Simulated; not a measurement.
# RbFeF4: a trial structure relaxed, part 2 of 3

Aim: relax RbFeF4 from this start, structure listed in a database for this formula (P4/mmm, No. 123), and see where it ends.

DFT PBEsol, scalar-relativistic, plane waves, PAW. Earlier steps stand in the parts before.

### Step 3. The relaxation

File input.yaml:

```yaml
crystal:
  lattice:
    - [3.894064785, 0.0, 0.0]
    - [0.0, 3.894064785, 0.0]
    - [0.0, 0.0, 6.37808434]
  atoms:
    - { symbol: Rb, position: [0.0, 0.0, 0.0] }
    - { symbol: Fe, position: [0.5, 0.5, 0.5], spin: 4.21 }
    - { symbol: F, position: [0.5, 0.5, 0.79594812], spin: 0.16 }
    - { symbol: F, position: [0.5, 0.5, 0.20405188], spin: 0.16 }
    - { symbol: F, position: [0.5, 0.0, 0.5], spin: 0.2 }
    - { symbol: F, position: [0.0, 0.5, 0.5], spin: 0.2 }
basis:
  ecutwfc: 420
kpoints:
  mp_grid: { grid: [10, 10, 6] }
hamiltonian:
  xc: pbesol
scf:
  occupations: { method: gaussian, width: 0.1 }
output:
  forces: true
  stress: true
  eigenvalues: true
  populations: true
  write_density: true
  write_potential: true
  elf: true
  volumetric_format: npy
magnetization:
  spin_polarized: true
relax:
  adjacent_minimum: "off"
  f_tol: 0.01
  max_steps: 80
  cell: { stress_tol: 0.05 }
```

The run is started by

```bash
$ dft run input.yaml --threads 1 --pin off --max-ram 2560MiB --backend cpu --events-out ev --progress --plain --runs-dir out
```

What it wrote:

```text
Warning: where an SCF of this run starts from atoms to list the orders of its open shells, Fe (site 1, from 0) starts with 4.00 μB on its 3d shell, in the place of the 4.21 μB that the deck gives it: its open shells can hold no more by Hund's first rule. To start from spheres of the given moment, type scf.initial_density.shell_occupations: []
Warning: RAYON_NUM_THREADS=1 ignored (pool sized by the plan → 1); use --threads N
Engine: dft, x86_64-unknown-linux-gnu
Pseudopotentials: kind: paw
Pseudopotential: Rb, paw, valence charge 9, recommended cutoff 420 eV (normal), Rb.paw
Pseudopotential: Fe, paw, valence charge 16, recommended cutoff 420 eV (normal), Fe.paw
Pseudopotential: F, paw, valence charge 7, recommended cutoff 420 eV (normal), F.paw
Functional definition: PBEsol
  exchange = pbesol_x
  correlation = pbesol_c
Crystal: 6 atoms, lattice volume = 96.716 Å³
Basis set: ecut = 420 eV, 1893 PW (Γ), exchange–correlation on 54×54×90 points (8 copies of the dense FFT grid, shifted against one another)
Bands: 35, of which v1, the nominal top of the filled ones, is band 27 counted from 1 (26 counted from 0)
Symmetry: 16 space group operations
Space group: P4/mmm (ITA 123), of the structure as read, at distance tolerance 4.6e-5 Å
Magnetic group: BNS 123.339 (UNI 999), of the structure as read, at distance tolerance 4.6e-5 Å
k-points: 84 of 600
Non-local potential: Rb, projectors of the file, l = 0: 3, l = 1: 2, l = 2: 2
Non-local potential: Fe, projectors of the file, l = 0: 3, l = 1: 2, l = 2: 3, l = 3: 1
Non-local potential: F, projectors of the file, l = 0: 2, l = 1: 2, l = 2: 1
PAW form: soft (Blöchl's): semilocal exchange-correlation on the pseudo side does not see the compensation charge
PAW frozen core: Rb, regenerated for the run's functional, and the local potential with it (the file was generated under x = pbe(κ = 0.804, μ = 0.2195149727645171), c = pbe(β = 0.06672455060314922))
PAW frozen core: Fe, regenerated for the run's functional, and the local potential with it (the file was generated under x = pbe(κ = 0.804, μ = 0.2195149727645171), c = pbe(β = 0.06672455060314922))
PAW frozen core: F, regenerated for the run's functional, and the local potential with it (the file was generated under x = pbe(κ = 0.804, μ = 0.2195149727645171), c = pbe(β = 0.06672455060314922))
PAW one-centre angular grid: Rb, 110 points (default); XC on 64 Gauss nodes
PAW one-centre angular grid: Fe, 590 points (default); XC on 64 Gauss nodes
PAW one-centre angular grid: F, 110 points (default); XC on 64 Gauss nodes
Initial density: superposition of atomic densities (chi_scale 0.1, normalization cell, long waves kept (reshape's long-wave potential 0.15 eV rms))
Starting moments: Σ|m| = 4.93 μB on 5 of 6 sites
Initial wavefunctions: pseudopotential atomic-orbital guess
Functional: x = pbesol(κ = 0.804, μ = 0.12345679012345678), c = pbesol(β = 0.046)
SCF iter   1: F=—  HF=-10876.861392 eV  |F-HF|=—  |Δ(HF+E_count)|=         —  Δρ=1.15e-1 (↑9.66e-2 ↓1.15e-1)  dr2=3.66e1  dr2_m=2.34e-1  M=4.126 μB ∫|m|=4.126 μB  β_m=0.30  ethr=3.10e-3  ⟨swp⟩=7.7  Hψ=26222  notcnv=0
Mixer restart at iter 1: flushing history
preconditioner: auto → Kerker (q_TF=auto, 2.468 Å⁻¹)  [metal: Δε(μ)=0.003 eV  Ē_g=12.473 eV  σ=0.100 eV  W_gap=0.02  n_scr=20 (ndim 8)  ℏωp=24.8 eV  f_vac=0.069  D(μ)=5.07/eV (n_scr^D=46)]
spin=Collinear: Kerker preconditioning applied to the charge; magnetization (m = ρ↑ − ρ↓) channel mixes plain (no charge-response kernel on spin).
SCF iter   2: F=—  HF=-10870.249105 eV  |F-HF|=—  |Δ(HF+E_count)|=    6.61e0  Δρ=3.67e-2 (↑3.67e-2 ↓3.61e-2)  dr2=6.74e0  dr2_m=4.17e-2  M=4.200 μB ∫|m|=4.203 μB  β_m=0.37  ethr=3.10e-3  ⟨swp⟩=3.4  Hψ=14033  notcnv=0  defer=359
SCF iter   3: F=—  HF=-10869.431558 eV  |F-HF|=—  |Δ(HF+E_count)|=   8.18e-1  Δρ=1.72e-2 (↑1.59e-2 ↓1.72e-2)  dr2=1.74e0  dr2_m=4.14e-2  M=4.269 μB ∫|m|=4.280 μB  β_m=0.68  ethr=3.10e-3  ⟨swp⟩=3.1  Hψ=11384  notcnv=0  defer=470
SCF iter   4: F=—  HF=-10870.674882 eV  |F-HF|=—  |Δ(HF+E_count)|=    1.24e0  Δρ=2.41e-2 (↑6.64e-3 ↓2.41e-2)  dr2=9.62e-1  dr2_m=1.47e-1  M=4.533 μB ∫|m|=4.552 μB  β_m=0.84  ethr=3.10e-3  ⟨swp⟩=2.9  Hψ=11104  notcnv=0  defer=458
SCF iter   5: F=—  HF=-10870.756040 eV  |F-HF|=—  |Δ(HF+E_count)|=   8.12e-2  Δρ=1.40e-2 (↑1.06e-2 ↓1.40e-2)  dr2=4.03e-1  dr2_m=9.89e-2  M=4.800 μB ∫|m|=4.816 μB  β_m=0.92  ethr=1.81e-3  ⟨swp⟩=3.0  Hψ=9331  notcnv=0  defer=420
SCF iter   6: F=—  HF=-10870.663701 eV  |F-HF|=—  |Δ(HF+E_count)|=   9.23e-2  Δρ=7.10e-3 (↑4.37e-3 ↓7.10e-3)  dr2=1.07e-1  dr2_m=1.63e-2  M=4.991 μB ∫|m|=5.008 μB  β_m=0.90  ethr=7.61e-4  ⟨swp⟩=2.6  Hψ=10505  notcnv=0  defer=489
SCF iter   7: F=—  HF=-10870.683046 eV  |F-HF|=—  |Δ(HF+E_count)|=         —  Δρ=2.00e-3 (↑1.63e-3 ↓2.00e-3)  dr2=6.33e-2  dr2_m=5.39e-4  M=4.959 μB ∫|m|=4.977 μB  β_m=0.90  ethr=2.01e-4  ⟨swp⟩=2.2  Hψ=9389  notcnv=0  defer=527
Mixer restart at iter 7: flushing history
SCF iter   8: F=—  HF=-10870.677399 eV  |F-HF|=—  |Δ(HF+E_count)|=   5.65e-3  Δρ=1.40e-3 (↑1.28e-3 ↓1.40e-3)  dr2=3.72e-2  dr2_m=2.70e-4  M=4.954 μB ∫|m|=4.973 μB  β_m=0.55  ethr=1.19e-4  ⟨swp⟩=1.0  Hψ=5941  notcnv=0  defer=584
SCF iter   9: F=—  HF=-10870.671966 eV  |F-HF|=—  |Δ(HF+E_count)|=   5.43e-3  Δρ=1.01e-3 (↑1.01e-3 ↓9.08e-4)  dr2=1.77e-2  dr2_m=8.98e-5  M=4.944 μB ∫|m|=4.964 μB  β_m=0.63  ethr=7.02e-5  ⟨swp⟩=1.0  Hψ=6168  notcnv=0  defer=584
SCF iter  10: F=—  HF=-10870.667493 eV  |F-HF|=—  |Δ(HF+E_count)|=   4.47e-3  Δρ=5.70e-4 (↑5.01e-4 ↓5.70e-4)  dr2=2.26e-3  dr2_m=8.66e-5  M=4.929 μB ∫|m|=4.951 μB  β_m=0.81  ethr=3.34e-5  ⟨swp⟩=2.2  Hψ=8379  notcnv=0  defer=644
SCF iter  11: F=—  HF=-10870.667088 eV  |F-HF|=—  |Δ(HF+E_count)|=   4.05e-4  Δρ=1.82e-4 (↑1.44e-4 ↓1.82e-4)  dr2=9.94e-5  dr2_m=6.77e-6  M=4.921 μB ∫|m|=4.943 μB  β_m=0.90  ethr=4.26e-6  ⟨swp⟩=2.1  Hψ=9053  notcnv=0  defer=643
SCF iter  12: F=—  HF=-10870.667150 eV  |F-HF|=—  |Δ(HF+E_count)|=   6.20e-5  Δρ=1.36e-4 (↑1.14e-4 ↓1.36e-4)  dr2=4.18e-5  dr2_m=8.64e-7  M=4.920 μB ∫|m|=4.941 μB  β_m=0.81  ethr=1.88e-7  ⟨swp⟩=2.0  Hψ=10283  notcnv=0  defer=643
SCF iter  13: F=—  HF=-10870.667160 eV  |F-HF|=—  |Δ(HF+E_count)|=   1.03e-5  Δρ=4.58e-5 (↑3.79e-5 ↓4.58e-5)  dr2=8.95e-6  dr2_m=6.76e-7  M=4.919 μB ∫|m|=4.941 μB  β_m=0.90  ethr=7.88e-8  ⟨swp⟩=2.0  Hψ=9841  notcnv=0  defer=643
SCF iter  14: F=—  HF=-10870.667168 eV  |F-HF|=—  |Δ(HF+E_count)|=   8.44e-6  Δρ=3.90e-5 (↑3.90e-5 ↓2.03e-5)  dr2=2.06e-6  dr2_m=4.86e-7  M=4.920 μB ∫|m|=4.941 μB  β_m=0.84  ethr=1.69e-8  ⟨swp⟩=2.0  Hψ=9058  notcnv=0  defer=643
SCF iter  15: F=—  HF=-10870.667169 eV  |F-HF|=—  |Δ(HF+E_count)|=   1.00e-6  Δρ=3.11e-5 (↑1.20e-5 ↓3.11e-5)  dr2=1.03e-6  dr2_m=1.94e-7  M=4.920 μB ∫|m|=4.941 μB  β_m=0.92  ethr=3.88e-9  ⟨swp⟩=2.0  Hψ=10180  notcnv=0  defer=643
SCF iter  16: F=—  HF=-10870.667170 eV  |F-HF|=—  |Δ(HF+E_count)|=   4.73e-7  Δρ=1.33e-5 (↑1.23e-5 ↓1.33e-5)  dr2=3.29e-7  dr2_m=8.79e-8  M=4.920 μB ∫|m|=4.941 μB  β_m=0.96  ethr=1.95e-9  ⟨swp⟩=2.0  Hψ=9726  notcnv=0  defer=643
SCF iter  17: F=—  HF=-10870.667170 eV  |F-HF|=—  |Δ(HF+E_count)|=   1.02e-7  Δρ=3.92e-6 (↑2.85e-6 ↓3.92e-6)  dr2=2.53e-8  dr2_m=5.76e-9  M=4.920 μB ∫|m|=4.941 μB  β_m=0.98  ethr=6.21e-10  ⟨swp⟩=2.1  Hψ=8809  notcnv=0  defer=643
SCF iter  18: F=-10870.667170 eV  HF=-10870.667170 eV  |F-HF|=3.66e-9  |Δ(HF+E_count)|=   1.64e-8  Δρ=2.44e-6 (↑8.70e-7 ↓2.44e-6)  dr2=6.71e-9  dr2_m=1.22e-9  M=4.920 μB ∫|m|=4.941 μB  ethr=4.78e-11  ⟨swp⟩=13.7  Hψ=43698  notcnv=0
SCF 1 converged in 18 iterations: F = -10870.667170 eV  dr2 = 6.71e-9
relax step   1: F+E_penalty+E_count = -10870.66717002 eV  Δ(F+E_penalty+E_count) = +0.000e0 eV  max|allowed force component| = 3.919e-2 eV/Å  Δτ_max = 0.0000 Å  P = +0.378 GPa  Ω = 96.716 Å³  (18 SCF iters, dr2 threshold 1.00e-7 eV, accepted)
[... from here on, the SCF cycles and remarks between the steps are left out ...]
relax step   2: F+E_penalty+E_count = -10870.66580267 eV  Δ(F+E_penalty+E_count) = +1.367e-3 eV  max|allowed force component| = 6.508e-3 eV/Å  Δτ_max = 0.0085 Å  P = +0.119 GPa  Ω = 97.368 Å³  energy of the carried Pulay correction = -2.248e-3 eV  (7 SCF iters, dr2 threshold 6.00e-7 eV, accepted)
relax step   3: F+E_penalty+E_count = -10870.66573839 eV  Δ(F+E_penalty+E_count) = +6.428e-5 eV  max|allowed force component| = 1.155e-2 eV/Å  Δτ_max = 0.0021 Å  P = -0.001 GPa  Ω = 97.460 Å³  energy of the carried Pulay correction = -2.564e-3 eV  (8 SCF iters, dr2 threshold 1.27e-7 eV, accepted)
relax step   4: F+E_penalty+E_count = -10870.66596242 eV  Δ(F+E_penalty+E_count) = -2.240e-4 eV  max|allowed force component| = 2.650e-2 eV/Å  Δτ_max = 0.0009 Å  P = +0.087 GPa  Ω = 97.395 Å³  energy of the carried Pulay correction = -2.340e-3 eV  (8 SCF iters, dr2 threshold 3.20e-8 eV, rejected (line search))
relax step   5: F+E_penalty+E_count = -10870.66574885 eV  Δ(F+E_penalty+E_count) = -1.045e-5 eV  max|allowed force component| = 1.949e-4 eV/Å  Δτ_max = 0.0001 Å  P = +0.001 GPa  Ω = 97.470 Å³  energy of the carried Pulay correction = -2.597e-3 eV  (10 SCF iters, accepted)
relax step   6: F+E_penalty+E_count = -10870.66846525 eV  Δ(F+E_penalty+E_count) = -2.716e-3 eV  max|allowed force component| = 3.884e-4 eV/Å  Δτ_max = 0.0000 Å  P = +0.057 GPa  Ω = 97.470 Å³  stress off target by 6.75e-2 GPa  SCF on the basis re-selected at this cell (its energy is not comparable with the rows above)  (15 SCF iters)
relax step   7: F+E_penalty+E_count = -10870.66815745 eV  Δ(F+E_penalty+E_count) = +3.078e-4 eV  max|allowed force component| = 3.482e-5 eV/Å  Δτ_max = 0.0005 Å  P = +0.004 GPa  Ω = 97.565 Å³  energy of the carried Pulay correction = -3.270e-4 eV  (7 SCF iters, dr2 threshold 1.14e-8 eV, accepted)
relax step   8: F+E_penalty+E_count = -10870.66847222 eV  Δ(F+E_penalty+E_count) = -3.148e-4 eV  max|allowed force component| = 5.990e-5 eV/Å  Δτ_max = 0.0000 Å  P = +0.008 GPa  Ω = 97.565 Å³  stress off target by 7.86e-3 GPa  SCF on the basis re-selected at this cell (its energy is not comparable with the rows above)  (8 SCF iters)
basis re-selected at this cell: Δ(F+E_penalty+E_count) = -3.148e-4 eV, ΔP = +0.003 GPa vs the last step (what re-selecting the basis moved, of the pressure what is left beyond the Pulay correction that the steps carried, after the strain that the cell walked since its last selection, with what the two solves' SCF thresholds leave and, on support functions, any second-order correction that the steps lacked; it is no measure of the basis error at this ecutwfc). This SCF's stress stands 7.86e-3 GPa from its target on what of the cell is left free (relax.cell.stress_tol is 5.00e-2 GPa) and its largest allowed force component is 5.99e-5 eV/Å (relax.f_tol is 1.00e-2 eV/Å): within both
SCF converged after 8 iterations
Magnetization: 4.9305 μB (28.9652 up, 24.0348 down)
Absolute magnetization: 4.9515 μB (∫|ρ↑−ρ↓|, with the PAW one-centre terms)
Spin contamination: 0.0054 ħ² per cell (⟨S²⟩ above its minimum at these occupations)
Per-site moments (μB) at R_I (Å): [(0.0019393020357789436, 1.261307282501263), (3.828459585175615, 0.7777548891854412), (0.1456878962742315, 0.7777548891854413), (0.1456878962742319, 0.7777548891854412), (0.17846179902821052, 0.8056374486641475), (0.1784617990282129, 0.8056374486641475)]
Free energy (F): -10870.668472 eV
Harris-Foulkes:  -10870.668472 eV  (|F-HF|=7.28e-12)
Internal energy: -10870.663735 eV  (E = F + TS)
E sigma→0 (E₀):  -10870.666104 eV
Entropy (-TS):   -0.004737 eV (-0.790 meV/atom)
Fermi energy:    4.196250 eV
--- Per-component energies (eV) ---
  E_band       = -685.870492
  E_kinetic    = 1348.384676
  E_local      = -7351.007578  (includes V_loc(G=0)·N_el)
  E_nonlocal   = 698.257818
  E_hartree    = 2950.559490
  E_xc         = -555.938326
  E_vxc        = -686.669834  (∫ρ·V_xc dr)
  E_paw        = -4678.598374  (= ΣΔE_a)
  E_vpaw       = -595.963938  (= ΣTr[D̂ρ^β])
  E_aug_tail   = 0.009418  (compensation charges beyond the density's cutoff)
  E_ewald      = -3282.803502
  E_core_change = 0.472643  (= ΣΔE_core)
  E_smearing   = -0.004737  (= −TS)
  E_closure    = -0.000000  (closes the sum)
  Σ components = -10870.668472   (vs F -10870.668472, Δ=0.00e0)
--- Forces (eV/Å), atoms counted from 1 ---
  atom   1  Rb    -0.00000000     0.00000000     0.00000000
  atom   2  Fe    -0.00000000     0.00000000     0.00000000
  atom   3  F      0.00000000     0.00000000    -0.00005990
  atom   4  F      0.00000000     0.00000000     0.00005990
  atom   5  F     -0.00000000     0.00000000     0.00000000
  atom   6  F      0.00000000     0.00000000     0.00000000
  max |Σ_I F_I| component: 1.91e-29 eV/Å
--- Stress (GPa, compression-positive) ---
        0.007862       0.000000       0.000000
        0.000000       0.007862       0.000000
        0.000000       0.000000       0.006828
  P = ⅓ Tr σ = 0.0075 GPa (0.075 kbar)
--- Band table (eV; the first three rows and the last of 168) ---
  k-point 0 ↑: bands = ["-86.6604", "-52.8116", "-52.8116", "-52.6855", "-21.1640", "-19.1788", "-18.6248", "-17.9660", "-17.7695", "-5.2406", "-5.0432", "-5.0432", "-2.2201", "-1.8190", "-1.8190", "-0.8183", "-0.8183", "-0.6579", "-0.1861", "0.4438", "0.5247", "0.5299", "0.5299", "1.0084", "1.0084", "1.1323", "1.7420", "1.7420", "2.4013", "8.1720", "10.5899", "11.3574", "12.9686", "13.6300", "14.4015"]
[... 3 lines left out ...]
--- Relaxed structure (6 steps of the walk, 5 accepted, 2 SCFs on fresh bases) ---
  F+E_penalty+E_count = -10870.66847222 eV   max|allowed force component| = 5.990e-5 eV/Å   (the final SCF, on the basis selected at the relaxed cell)
  cell:  # Å, volume = 97.5653 Å³
    - [3.9061209632201095, 1.021154544752186e-34, 0.0]
    - [1.4296163626530603e-34, 3.9061209632201095, 0.0]
    - [0.0, 0.0, 6.394463419977791]
  atoms:
    - { symbol: Rb, position: [-5.625691354673201e-36, -1.9055430505801637e-37, 0.0] }
    - { symbol: Fe, position: [0.5, 0.5, 0.5] }
    - { symbol: F, position: [0.5, 0.5, 0.7948592046260953] }
    - { symbol: F, position: [0.5, 0.5, 0.2051407953739048] }
    - { symbol: F, position: [0.5, -3.3620571446869776e-37, 0.5] }
    - { symbol: F, position: [2.2526914875175464e-37, 0.5, 0.5] }
--- Löwdin populations: 6 sites ---
  site symbol       q [e]    m [muB]
     0     Rb      8.1565     0.0027
     1     Fe     14.2877     4.0429
     2      F      7.6065     0.1925
     3      F      7.6065     0.1925
     4      F      7.5750     0.2344
     5      F      7.5750     0.2344
  spilling = 0.003636 (of n_electrons = 53.000000)
```

It took 5.9 min on 1 thread of Intel Xeon Platinum 8259CL at 2.50GHz (Skylake/Cascade Lake), shared host; peak memory 0.74 GiB.

Step by step:

```
step  E - E(step 1) (eV/cell)  largest force component (eV/Å)  pressure (GPa)  volume (Å³)
   1                   0.0000                          0.0392            0.38        96.72
   2                   0.0014                          0.0065            0.12        97.37
   3                   0.0014                          0.0116            0.00        97.46
   4                   0.0012                          0.0265            0.09        97.39
   5                   0.0014                          0.0002            0.00        97.47
   6                  -0.0013                          0.0004            0.06        97.47
   7                  -0.0010                          0.0000            0.00        97.57
   8                  -0.0013                          0.0001            0.01        97.57
```

Step 1 is the start. Steps 6, 8 each repeat the geometry before them on a plane-wave basis chosen anew, so the energy can jump there without any move. Step 4 was tried and not accepted. The walk judges its steps with a correction for the finite basis (Pulay term) that this column leaves out, so accepted steps can climb here and lower ones be refused.

|  | before | after | change |
| --- | --- | --- | --- |
| a (Å) | 3.894 | 3.906 | +0.3 % |
| b (Å) | 3.894 | 3.906 | +0.3 % |
| c (Å) | 6.378 | 6.394 | +0.3 % |
| volume (Å³/atom) | 16.12 | 16.26 | +0.9 % |
| shortest distance (Å) | 1.888 | 1.885 | -0.1 % |
| space group (0.01 Å) | P4/mmm | P4/mmm | same |

The run keeps the 16 symmetry operations of the start, so it could not have lowered the symmetry.

Site by site:

| atom | moment in the atom's sphere (μB) | Löwdin electrons |
| --- | --- | --- |
| Rb1 | 0.00 | 8.16 |
| Fe2 | 3.83 | 14.29 |
| F3 | 0.15 | 7.61 |
| F4 | 0.15 | 7.61 |
| F5 | 0.18 | 7.57 |
| F6 | 0.18 | 7.57 |

The Löwdin counts miss 0.19 of the 53 electrons, which the atomic orbitals do not span, so they are no charges.

Density in a lattice plane of the grid's cell (edges 3.91 and 6.39 Å, at 0.500 of the third edge), which holds Fe and F.

Ten even steps from '0' (0.01 e/Å³) to '9' (35.56 e/Å³):
```
00000000000000
00000000000000
00000012100000
00000023200000
00000012100000
00000000000000
00000000000000
00000001000000
21000035300001
32000169610002
21000035300001
00000001000000
00000000000000
00000000000000
00000012100000
00000023200000
00000012100000
00000000000000
00000000000000
00000000000000
```
Columns run along the first of these edges and rows up along the second, over one cell in 14 and 20 even steps from the bottom left corner. Atoms in the plane (fractional): Fe at (0.50, 0.50), F at (0.50, 0.79), F at (0.50, 0.21), F at (0.00, 0.50).

ELF in the same plane.

Values, 12 rows by 8 columns:
```
0.00 0.01 0.19 0.58 0.69 0.58 0.19 0.01
0.00 0.05 0.56 0.81 0.64 0.81 0.56 0.05
0.01 0.03 0.45 0.79 0.63 0.79 0.45 0.03
0.43 0.17 0.07 0.31 0.39 0.31 0.07 0.17
0.80 0.73 0.10 0.30 0.54 0.30 0.10 0.73
0.39 0.76 0.12 0.60 0.90 0.60 0.12 0.76
0.80 0.73 0.10 0.30 0.54 0.30 0.10 0.73
0.43 0.17 0.07 0.31 0.39 0.31 0.07 0.17
0.01 0.03 0.45 0.79 0.63 0.79 0.45 0.03
0.00 0.05 0.56 0.81 0.64 0.81 0.56 0.05
0.00 0.01 0.19 0.58 0.69 0.58 0.19 0.01
0.00 0.00 0.01 0.02 0.02 0.02 0.01 0.00
```
Columns run along the first of these edges and rows up along the second, over one cell in 8 and 12 even steps from the bottom left corner. Atoms in the plane (fractional): Fe at (0.50, 0.50), F at (0.50, 0.79), F at (0.50, 0.21), F at (0.00, 0.50).

Both are smooth fields of the valence electrons: close to the nuclei they are not physical.

Spin density (up less down) in a lattice plane of the grid's cell (edges 3.91 and 6.39 Å, at 0.500 of the third edge), which holds Fe and F.

Values in e/Å³, 12 rows by 8 columns:
```
 0.00  0.00  0.00  0.01  0.02  0.01  0.00  0.00
 0.00  0.00  0.00  0.06  0.27  0.06  0.00  0.00
 0.00  0.00  0.00  0.07  0.38  0.07  0.00  0.00
 0.00  0.00  0.00  0.01  0.01  0.01  0.00  0.00
 0.07  0.02  0.04  0.64  1.94  0.64  0.04  0.02
 0.50  0.18  0.08  2.59 11.27  2.59  0.08  0.18
 0.07  0.02  0.04  0.64  1.94  0.64  0.04  0.02
 0.00  0.00  0.00  0.01  0.01  0.01  0.00  0.00
 0.00  0.00  0.00  0.07  0.38  0.07  0.00  0.00
 0.00  0.00  0.00  0.06  0.27  0.06  0.00  0.00
 0.00  0.00  0.00  0.01  0.02  0.01  0.00  0.00
 0.00  0.00  0.00  0.00  0.00  0.00  0.00  0.00
```
Columns run along the first of these edges and rows up along the second, over one cell in 8 and 12 even steps from the bottom left corner. Atoms in the plane (fractional): Fe at (0.50, 0.50), F at (0.50, 0.79), F at (0.50, 0.21), F at (0.00, 0.50).

Outside the cores ELF peaks at 0.83 in the shell around F, 0.5 Å from F.

(Part 2 of 3 ends here.)
